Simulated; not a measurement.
Debugging a comparison of functionals at one structure of LaTl, space group Pm-3m (the DFT code, driven from Python).

`xc_latl.py`
```python
import csv

import dft as az
import numpy as np

vectors = np.array([
    [3.936, 0.0, 0.0],
    [0.0, 3.936, 0.0],
    [0.0, 0.0, 3.936],
])
system = (
    az.Lattice.of(vectors)
    .atom("La", (0.0, 0.0, 0.0))
    .atom("Tl", (0.5, 0.5, 0.5))
)

calculation = system.calculation()
calculation = calculation.basis(19 * az.Ha)
calculation = calculation.kpoints(7, 7, 7)
calculation = calculation.occupations("fixed")
calculation = calculation.scf(max_iterations=85)
calculation = calculation.stress()

rows = []
for value in ["blyp", "pbesol", "lda"]:
    rep = calculation.functional(value).run(threads=1, backend="cpu").report
    rows.append((value, rep["free_energy_ev"] / len(rep["lattice"]["sites"]), rep["n_iterations"], sum(rep["stress_gpa"][i][i] for i in range(3)) / 3, rep["n_kpoints"]))

with open("xc.csv", "w", newline="") as handle:
    writer = csv.writer(handle)
    writer.writerow(["functional", "F/atom (eV)", "iterations", "P (GPa)", "k-points"])
    writer.writerows([round(v, 5) if isinstance(v, float) else v for v in row] for row in rows)
print(open("xc.csv").read())
```

```console
$ python xc_latl.py
RunWarning: iter 1: σ=0 fill of 12 bands saw a band overlap (occupied 12.4142 eV > unoccupied 10.6320 eV) — on an unconverged iterate often a transient of an unconverged empty band; one that stands at the close is told there (band_overlap_at_count); if the run fails to converge, the spectrum is likely genuinely [...]
RunWarning: the bands overlap at the fill by count (12 filled at each k-point of a channel): the highest filled level, 12.473860 eV at k-index 6, stands 1.8129 eV over the lowest empty one, 10.660943 eV at k-index 19, so that a fill of the lowest levels lies lower and no gap is reported. A metal, or a carrier in a [...]
functional,F/atom (eV),iterations,P (GPa),k-points
blyp,-8870.75879,6,5.4671,20
pbesol,-8728.87,6,-0.81139,20
lda,-8611.77004,6,-2.51707,20
```
(Warnings from the package without file and line, shortened, repeats left out.)

The script ran to its end, but the result can't be trusted. Why?

The fault: fixed occupations, though the bands overlap at this level of theory. Mended:

```diff
--- before
+++ after
@@ -19,3 +19,3 @@
 calculation = calculation.kpoints(7, 7, 7)
-calculation = calculation.occupations("fixed")
+calculation = calculation.occupations("cold")
 calculation = calculation.scf(max_iterations=85)
```

After the fix:

```console
$ python xc_latl.py
functional,F/atom (eV),iterations,P (GPa),k-points
blyp,-8870.83084,7,5.54194,20
pbesol,-8728.93654,6,-0.65377,20
lda,-8611.83977,6,-2.39595,20
```

BLYP can be off by several per cent in the lattices of metals, and by several GPa in the pressure at a fixed cell. The mesh is modest for a metal, so energies can be off by several to tens of meV an atom and pressures by half a GPa or more; differences at equal mesh fare better. Pressure is positive in compression. Spin-orbit coupling, which matters for elements this heavy, is left out. The structure is a deposited one; some such entries were measured under pressure or heat, so a shift against it needn't be the functional's error alone. Total energies of different functionals can't be compared; pressures, moments and gaps at this one structure can. It ran for 3.4 s on 1 thread of Intel(R) Xeon(R) 6975P-C (Granite Rapids) (shared host), peak memory 0.44 GiB.
